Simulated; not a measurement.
# CaMnO3: magnetic states

The task, for CaMnO3: find which magnetic order is lowest.

Program: an electronic-structure code. Level of theory: DFT PBE, scalar-relativistic, plane waves, PAW for the base; runs at other levels say so in their headings and inputs. These are calculated values, not measurements.

### Step 1. Starting point

Symmetry: Pm-3m, No. 221, cubic system. The conventional cell has a = 3.802 Å, b = 3.802 Å, c = 3.802 Å, α = 90.00°, β = 90.00°, γ = 90.00°. Ca (site symmetry m-3m) is surrounded by 12 O at 2.69 Å. Mn (site symmetry m-3m) has 6 O at 1.90 Å as nearest neighbours. O (site symmetry 4/mmm) has 2 Mn at 1.90 Å and 4 Ca at 2.69 Å as nearest neighbours.

As a file:

```
CELL_PARAMETERS angstrom
3.80172 0.00000 0.00000
0.00000 3.80172 0.00000
0.00000 0.00000 3.80172
ATOMIC_POSITIONS crystal
Ca 0.50000 0.50000 0.50000
Mn 0.00000 0.00000 0.00000
O 0.50000 0.00000 0.00000
O 0.00000 0.50000 0.00000
O 0.00000 0.00000 0.50000
```

The structure comes from the Materials Project (structure only); it is used as listed.

### Step 2. The base run, which the others are set against

Contents of input.yaml:

```yaml
crystal:
  lattice:
    - [3.801716, 0.0, 0.0]
    - [0.0, 3.801716, 0.0]
    - [0.0, 0.0, 3.801716]
  atoms:
    - { symbol: Ca, position: [0.5, 0.5, 0.5] }
    - { symbol: Mn, position: [0.0, 0.0, 0.0], spin: 2.61 }
    - { symbol: O, position: [0.5, 0.0, 0.0] }
    - { symbol: O, position: [0.0, 0.5, 0.0] }
    - { symbol: O, position: [0.0, 0.0, 0.5] }
basis:
  ecutwfc: 420
kpoints:
  mp_grid: { grid: [10, 10, 10] }
hamiltonian:
  xc: pbe
scf:
  occupations: { method: gaussian, width: 0.1 }
output:
  forces: true
  stress: true
  eigenvalues: true
  populations: true
magnetization:
  spin_polarized: true
```

Its results, from an earlier run: -1484.3249 eV/atom at zero smearing, pressure -4.68 GPa, largest force 0.000 eV/Å, no gap on the mesh, site moments Mn +2.35, O +0.08 (×3) μB, in 13 SCF cycles and 13 s.

### Step 3. Magnetic start with U = 6 eV: ferromagnetic

input.yaml: that of step 2 with these lines changed.

```diff
@@ -7,3 +7,3 @@
     - { symbol: Ca, position: [0.5, 0.5, 0.5] }
-    - { symbol: Mn, position: [0.0, 0.0, 0.0], spin: 2.61 }
+    - { symbol: Mn, position: [0.0, 0.0, 0.0], spin: 4.0 }
     - { symbol: O, position: [0.5, 0.0, 0.0] }
@@ -17,4 +17,5 @@
   xc: pbe
+  hubbard: { sites: [{ species: Mn, l: d, u_eff: 6.0 }] }
 scf:
-  occupations: { method: gaussian, width: 0.1 }
+  occupations: { method: gaussian, width: 0.05 }
 output:
```

Command:

```sh
dft run input.yaml --threads 1 --pin off --max-ram 2560MiB --backend cpu --events-out ev --progress --plain --runs-dir out
```

Output:

```text
Warning: RAYON_NUM_THREADS=1 ignored (pool sized by the plan → 1); use --threads N
Ca: projections on atomic orbitals take those of the free atom [Ne] 3s2 3p6 4s2, of charge +0.00 (hamiltonian.pseudopotentials.projection_atoms); the dataset's partial waves leave at most 2.9e-7 of an orbital's norm unspanned inside its sphere
Mn: projections on atomic orbitals take those of the free atom [Ne] 3s2 3p6 3d5 4s2, of charge +0.00 (hamiltonian.pseudopotentials.projection_atoms); the dataset's partial waves leave at most 9.0e-7 of an orbital's norm unspanned inside its sphere
O: projections on atomic orbitals take those of the free atom [He] 2s2 2p4, of charge +0.00 (hamiltonian.pseudopotentials.projection_atoms); the dataset's partial waves leave at most 1.9e-8 of an orbital's norm unspanned inside its sphere
Engine: dft, x86_64-unknown-linux-gnu
Pseudopotentials: kind: paw
Pseudopotential: Ca, paw, valence charge 10, recommended cutoff 420 eV (normal), Ca.paw
Pseudopotential: Mn, paw, valence charge 15, recommended cutoff 420 eV (normal), Mn.paw
Pseudopotential: O, paw, valence charge 6, recommended cutoff 420 eV (normal), O.paw
Functional definition: PBE
  parameter kappa = 0.804
  parameter beta = 0.06672455060314922
  exchange = pbe_x(kappa = kappa, mu = beta*pi^2/3)
  correlation = pbe_c(beta = beta)
Crystal: 5 atoms, lattice volume = 54.946 Å³
Basis set: ecut = 420 eV, 1045 PW (Γ), exchange–correlation on 54×54×54 points (8 copies of the dense FFT grid, shifted against one another)
Bands: 29, of which v1, the nominal top of the filled ones, is band 22 counted from 1 (21 counted from 0)
Symmetry: 48 space group operations
Space group: Pm-3m (ITA 221), of the structure as read, at distance tolerance 3.8e-5 Å
Magnetic group: BNS 221.92 (UNI 1594), of the structure as read, at distance tolerance 3.8e-5 Å
k-points: 56 of 1000
Non-local potential: Ca, projectors of the file, l = 0: 3, l = 1: 2, l = 2: 2
Non-local potential: Mn, projectors of the file, l = 0: 3, l = 1: 2, l = 2: 3, l = 3: 1
Non-local potential: O, projectors of the file, l = 0: 2, l = 1: 2, l = 2: 1
PAW form: soft (Blöchl's): semilocal exchange-correlation on the pseudo side does not see the compensation charge
PAW one-centre angular grid: Ca, 110 points (default); XC on 64 Gauss nodes
PAW one-centre angular grid: Mn, 590 points (default); XC on 64 Gauss nodes
PAW one-centre angular grid: O, 110 points (default); XC on 64 Gauss nodes
Initial density: superposition of atomic densities (chi_scale 0.1, normalization cell, long waves kept (reshape's long-wave potential 0.00 eV rms))
Starting moments: Σ|m| = 4 μB on 1 of 5 sites
Initial wavefunctions: pseudopotential atomic-orbital guess
Functional: x = pbe(κ = 0.804, μ = 0.2195149727645171), c = pbe(β = 0.06672455060314922)
SCF iter   1: F=—  HF=-7418.010905 eV  |F-HF|=—  |Δ(HF+E_count)|=         —  Δρ=8.11e-2 (↑8.11e-2 ↓4.69e-2)  dr2=7.17e0  dr2_m=3.42e-1  M=3.667 μB ∫|m|=4.331 μB  β_m=1.00  ethr=3.10e-3  ⟨swp⟩=7.6  Hψ=15298  notcnv=0
preconditioner: auto → Kerker (q_TF=auto, 2.619 Å⁻¹)  [metal: Δε(μ)=0.012 eV  Ē_g=13.348 eV  σ=0.050 eV  W_gap=0.13  n_scr=18 (ndim 8)  ℏωp=28.8 eV  f_vac=0.000  D(μ)=2.53/eV (n_scr^D=26)]
spin=Collinear: Kerker preconditioning applied to the charge; magnetization (m = ρ↑ − ρ↓) channel mixes plain (no charge-response kernel on spin).
SCF iter   2: F=—  HF=-7417.234288 eV  |F-HF|=—  |Δ(HF+E_count)|=   7.77e-1  Δρ=2.51e-2 (↑2.51e-2 ↓1.98e-2)  dr2=8.09e-1  dr2_m=5.01e-2  M=3.301 μB ∫|m|=4.363 μB  β_m=1.00  ethr=3.10e-3  ⟨swp⟩=2.9  Hψ=7379  notcnv=0  defer=217
SCF iter   3: F=—  HF=-7417.425366 eV  |F-HF|=—  |Δ(HF+E_count)|=   1.91e-1  Δρ=1.61e-2 (↑1.61e-2 ↓1.51e-2)  dr2=4.57e-1  dr2_m=9.31e-3  M=3.183 μB ∫|m|=4.372 μB  β_m=0.30  ethr=1.88e-3  ⟨swp⟩=2.4  Hψ=4351  notcnv=0  defer=214
SCF iter   4: F=—  HF=-7417.515818 eV  |F-HF|=—  |Δ(HF+E_count)|=   9.05e-2  Δρ=7.18e-3 (↑7.18e-3 ↓5.94e-3)  dr2=4.32e-2  dr2_m=3.92e-3  M=3.170 μB ∫|m|=4.368 μB  β_m=0.30  ethr=1.06e-3  ⟨swp⟩=3.4  Hψ=7600  notcnv=0  defer=232
SCF iter   5: F=—  HF=-7417.582861 eV  |F-HF|=—  |Δ(HF+E_count)|=   6.70e-2  Δρ=1.13e-2 (↑1.13e-2 ↓5.64e-3)  dr2=9.14e-2  dr2_m=1.89e-2  M=3.096 μB ∫|m|=4.291 μB  β_m=0.30  ethr=1.00e-4  ⟨swp⟩=2.5  Hψ=6648  notcnv=0  defer=270
SCF iter   6: F=—  HF=-7417.625071 eV  |F-HF|=—  |Δ(HF+E_count)|=   4.22e-2  Δρ=4.38e-3 (↑3.94e-3 ↓4.38e-3)  dr2=1.77e-2  dr2_m=3.02e-3  M=3.120 μB ∫|m|=4.322 μB  β_m=1.00  ethr=1.00e-4  ⟨swp⟩=2.9  Hψ=5769  notcnv=0  defer=272
SCF iter   7: F=—  HF=-7417.650073 eV  |F-HF|=—  |Δ(HF+E_count)|=   2.50e-2  Δρ=5.20e-3 (↑5.20e-3 ↓2.03e-3)  dr2=1.44e-2  dr2_m=4.80e-3  M=3.058 μB ∫|m|=4.286 μB  β_m=0.30  ethr=4.11e-5  ⟨swp⟩=2.0  Hψ=5109  notcnv=0  defer=273
SCF iter   8: F=—  HF=-7417.664398 eV  |F-HF|=—  |Δ(HF+E_count)|=   1.43e-2  Δρ=2.22e-3 (↑1.64e-3 ↓2.22e-3)  dr2=4.02e-4  dr2_m=1.75e-3  M=3.060 μB ∫|m|=4.287 μB  β_m=1.00  ethr=3.35e-5  ⟨swp⟩=2.2  Hψ=5246  notcnv=0  defer=273
SCF iter   9: F=—  HF=-7417.674331 eV  |F-HF|=—  |Δ(HF+E_count)|=   9.93e-3  Δρ=3.65e-3 (↑3.65e-3 ↓8.94e-4)  dr2=7.77e-3  dr2_m=1.81e-3  M=3.038 μB ∫|m|=4.252 μB  β_m=0.30  ethr=9.36e-7  ⟨swp⟩=2.0  Hψ=5816  notcnv=0  defer=275
SCF iter  10: F=—  HF=-7417.679946 eV  |F-HF|=—  |Δ(HF+E_count)|=   5.61e-3  Δρ=1.39e-3 (↑7.09e-4 ↓1.39e-3)  dr2=3.72e-4  dr2_m=5.00e-4  M=3.043 μB ∫|m|=4.252 μB  β_m=1.00  ethr=9.36e-7  ⟨swp⟩=2.4  Hψ=6120  notcnv=0  defer=274
SCF iter  11: F=—  HF=-7417.684871 eV  |F-HF|=—  |Δ(HF+E_count)|=   4.92e-3  Δρ=4.32e-3 (↑4.32e-3 ↓5.28e-4)  dr2=1.12e-2  dr2_m=2.12e-3  M=3.029 μB ∫|m|=4.206 μB  β_m=0.30  ethr=8.64e-7  ⟨swp⟩=2.0  Hψ=6163  notcnv=0  defer=274
SCF iter  12: F=—  HF=-7417.689729 eV  |F-HF|=—  |Δ(HF+E_count)|=   4.86e-3  Δρ=5.67e-3 (↑5.67e-3 ↓7.41e-4)  dr2=2.08e-2  dr2_m=3.32e-3  M=3.026 μB ∫|m|=4.176 μB  β_m=0.30  ethr=8.64e-7  ⟨swp⟩=1.6  Hψ=3301  notcnv=0  defer=274
Mixer restart at iter 12: flushing history
spin-set hold released at iteration 12 (site moments contracting): the magnetisation degrees of freedom join the quasi-Newton model from the next iteration; the mixer history was flushed
SCF iter  13: F=—  HF=-7417.689923 eV  |F-HF|=—  |Δ(HF+E_count)|=   1.94e-4  Δρ=2.03e-3 (↑2.03e-3 ↓1.04e-3)  dr2=1.64e-3  dr2_m=1.03e-3  M=3.031 μB ∫|m|=4.175 μB  β_m=0.39  ethr=8.64e-7  ⟨swp⟩=2.4  Hψ=6025  notcnv=0  defer=273
SCF iter  14: F=—  HF=-7417.691955 eV  |F-HF|=—  |Δ(HF+E_count)|=   2.03e-3  Δρ=2.43e-3 (↑2.43e-3 ↓9.28e-4)  dr2=2.07e-3  dr2_m=1.33e-3  M=3.031 μB ∫|m|=4.148 μB  β_m=0.19  ethr=8.64e-7  ⟨swp⟩=2.6  Hψ=4726  notcnv=0  defer=267
SCF iter  15: F=—  HF=-7417.692959 eV  |F-HF|=—  |Δ(HF+E_count)|=   1.00e-3  Δρ=1.37e-3 (↑7.81e-4 ↓1.37e-3)  dr2=3.22e-4  dr2_m=5.10e-4  M=3.035 μB ∫|m|=4.133 μB  β_m=0.61  ethr=8.64e-7  ⟨swp⟩=2.2  Hψ=5890  notcnv=0  defer=265
SCF iter  16: F=—  HF=-7417.694504 eV  |F-HF|=—  |Δ(HF+E_count)|=   1.55e-3  Δρ=3.04e-4 (↑2.86e-4 ↓3.04e-4)  dr2=2.02e-6  dr2_m=4.33e-5  M=3.048 μB ∫|m|=4.060 μB  β_m=0.85  ethr=7.48e-7  ⟨swp⟩=2.3  Hψ=5883  notcnv=0  defer=261
SCF iter  17: F=—  HF=-7417.694591 eV  |F-HF|=—  |Δ(HF+E_count)|=   8.67e-5  Δρ=2.16e-4 (↑2.16e-4 ↓1.57e-4)  dr2=6.64e-6  dr2_m=1.56e-5  M=3.054 μB ∫|m|=4.044 μB  β_m=0.92  ethr=4.71e-9  ⟨swp⟩=2.8  Hψ=6341  notcnv=0  defer=266
SCF iter  18: F=—  HF=-7417.694611 eV  |F-HF|=—  |Δ(HF+E_count)|=   1.95e-5  Δρ=7.15e-5 (↑7.15e-5 ↓4.21e-5)  dr2=3.75e-6  dr2_m=7.58e-7  M=3.060 μB ∫|m|=4.032 μB  β_m=0.96  ethr=4.71e-9  ⟨swp⟩=3.0  Hψ=5891  notcnv=0  defer=267
SCF iter  19: F=—  HF=-7417.694611 eV  |F-HF|=—  |Δ(HF+E_count)|=   6.05e-7  Δρ=4.17e-5 (↑4.17e-5 ↓2.16e-5)  dr2=1.62e-6  dr2_m=1.12e-7  M=3.061 μB ∫|m|=4.031 μB  β_m=0.98  ethr=4.71e-9  ⟨swp⟩=2.0  Hψ=5343  notcnv=0  defer=267
SCF iter  20: F=—  HF=-7417.694611 eV  |F-HF|=—  |Δ(HF+E_count)|=   1.03e-7  Δρ=1.32e-5 (↑1.32e-5 ↓5.43e-6)  dr2=1.37e-7  dr2_m=1.78e-8  M=3.061 μB ∫|m|=4.031 μB  β_m=0.99  ethr=3.76e-9  ⟨swp⟩=1.4  Hψ=3085  notcnv=0  defer=267
SCF iter  21: F=-7417.694611 eV  HF=-7417.694611 eV  |F-HF|=1.17e-9  |Δ(HF+E_count)|=   7.01e-9  Δρ=1.49e-6 (↑9.19e-7 ↓1.49e-6)  dr2=2.72e-9  dr2_m=7.68e-11  M=3.061 μB ∫|m|=4.031 μB  ethr=2.33e-10  ⟨swp⟩=8.7  Hψ=13049  notcnv=0
SCF 1 converged in 21 iterations: F = -7417.694611 eV  dr2 = 2.72e-9
SCF converged after 21 iterations
Magnetization: 3.0613 μB (23.0307 up, 19.9693 down)
Absolute magnetization: 4.0306 μB (∫|ρ↑−ρ↓|, with the PAW one-centre terms)
Spin contamination: 0.3957 ħ² per cell (⟨S²⟩ above its minimum at these occupations)
Per-site moments (μB) at R_I (Å): [(0.012921254598299623, 1.1088904050449762), (3.0467476506395417, 0.784103925), (-0.15352231632996646, 0.784103925), (-0.15352231632996685, 0.784103925), (-0.15352231632996707, 0.784103925)]
Free energy (F): -7417.694611 eV
Harris-Foulkes:  -7417.694611 eV  (|F-HF|=1.17e-9)
Internal energy: -7417.692068 eV  (E = F + TS)
E sigma→0 (E₀):  -7417.693340 eV
Entropy (-TS):   -0.002543 eV (-0.509 meV/atom)
Fermi energy:    9.575974 eV
--- Per-component energies (eV) ---
  E_band       = -400.991232
  E_kinetic    = 1102.516047
  E_local      = -3826.188944  (includes V_loc(G=0)·N_el)
  E_nonlocal   = 447.154063
  E_hartree    = 1472.861620
  E_xc         = -473.166991
  E_vxc        = -600.371281  (∫ρ·V_xc dr)
  E_hubbard    = 3.319581  (on-site DFT+U / exact-exchange correction)
  E_vhub       = -8.353479  (the Hubbard potential's part of the band-sum identity)
  E_paw        = -2628.353759  (= ΣΔE_a)
  E_vpaw       = -461.478056  (= ΣTr[D̂ρ^β])
  E_aug_tail   = 0.007408  (compensation charges beyond the density's cutoff)
  E_ewald      = -3515.841093
  E_smearing   = -0.002543  (= −TS)
  E_closure    = -0.000000  (closes the sum)
  Σ components = -7417.694611   (vs F -7417.694611, Δ=0.00e0)
--- Forces (eV/Å), atoms counted from 1 ---
  atom   1  Ca     0.00000000    -0.00000000    -0.00000000
  atom   2  Mn    -0.00000000     0.00000000     0.00000000
  atom   3  O      0.00000000    -0.00000000     0.00000000
  atom   4  O      0.00000000     0.00000000     0.00000000
  atom   5  O      0.00000000     0.00000000     0.00000000
  max |Σ_I F_I| component: 3.71e-29 eV/Å
--- Stress (GPa, compression-positive) ---
        3.903820       0.000000       0.000000
        0.000000       3.903820       0.000000
        0.000000       0.000000       3.903820
  P = ⅓ Tr σ = 3.9038 GPa (39.038 kbar)
--- Band table (eV; the first three rows and the last of 112) ---
  k-point 0 ↑: bands = ["-72.1519", "-40.8378", "-40.8378", "-40.8378", "-29.2342", "-10.2010", "-10.2010", "-10.2010", "-8.4771", "-6.9855", "-6.9855", "3.9313", "3.9313", "3.9313", "5.6814", "5.6814", "5.6814", "8.3115", "8.3115", "8.5440", "8.5440", "8.5440", "9.1763", "9.1763", "9.1763", "14.6978", "14.6978", "15.5365", "16.2764"]
  k-point 1 ↑: bands = ["-72.1519", "-40.8383", "-40.8378", "-40.8378", "-29.2334", "-10.2445", "-10.1997", "-10.1997", "-8.4010", "-6.9811", "-6.9743", "3.8564", "3.8564", "3.9340", "5.3936", "5.7342", "5.7342", "8.0273", "8.3091", "8.4536", "8.5620", "8.5620", "9.1699", "9.1699", "9.6028", "14.8167", "14.8500", "15.7669", "16.2780"]
  k-point 2 ↑: bands = ["-72.1519", "-40.8395", "-40.8377", "-40.8377", "-29.2311", "-10.3484", "-10.1964", "-10.1964", "-8.2011", "-6.9697", "-6.9533", "3.6838", "3.6838", "3.9410", "4.7498", "5.8430", "5.8430", "7.6063", "8.2143", "8.3234", "8.6163", "8.6163", "9.1547", "9.1547", "10.3029", "15.1470", "15.2358", "16.2824", "16.3891"]
  k-point 55 ↓: bands = ["-68.1939", "-36.9858", "-36.9858", "-36.9858", "-29.1984", "-10.2767", "-10.2767", "-10.2767", "-7.1587", "-7.1587", "-7.1587", "3.4318", "5.3362", "5.3362", "5.6116", "5.6116", "5.6116", "9.6508", "9.6508", "9.6508", "14.6926", "14.6926", "14.6926", "15.8289", "15.8289", "15.8289", "16.6074", "16.6074", "17.1869"]
Occupation matrices written to <dir>
--- Löwdin populations: 5 sites ---
  site symbol       q [e]    m [muB]
     0     Ca      8.3097     0.0189
     1     Mn     13.5451     3.4612
     2      O      6.9254    -0.1558
     3      O      6.9254    -0.1558
     4      O      6.9254    -0.1558
  spilling = 0.008584 (of n_electrons = 43.000000)
```

Run time: 21 s. Hardware: 1 thread of AMD EPYC 7B13 (Zen 3), shared host; peak memory 0.54 GiB.

This run gives -1483.5387 eV/atom at zero smearing, pressure 3.90 GPa and no gap on the mesh. Site moments in spheres: Mn +3.05, O -0.15 (×3) μB; cell moment 3.06 μB. The log warns that the count of filled bands differs between k-points.

(Continued in part 2 of 4.)
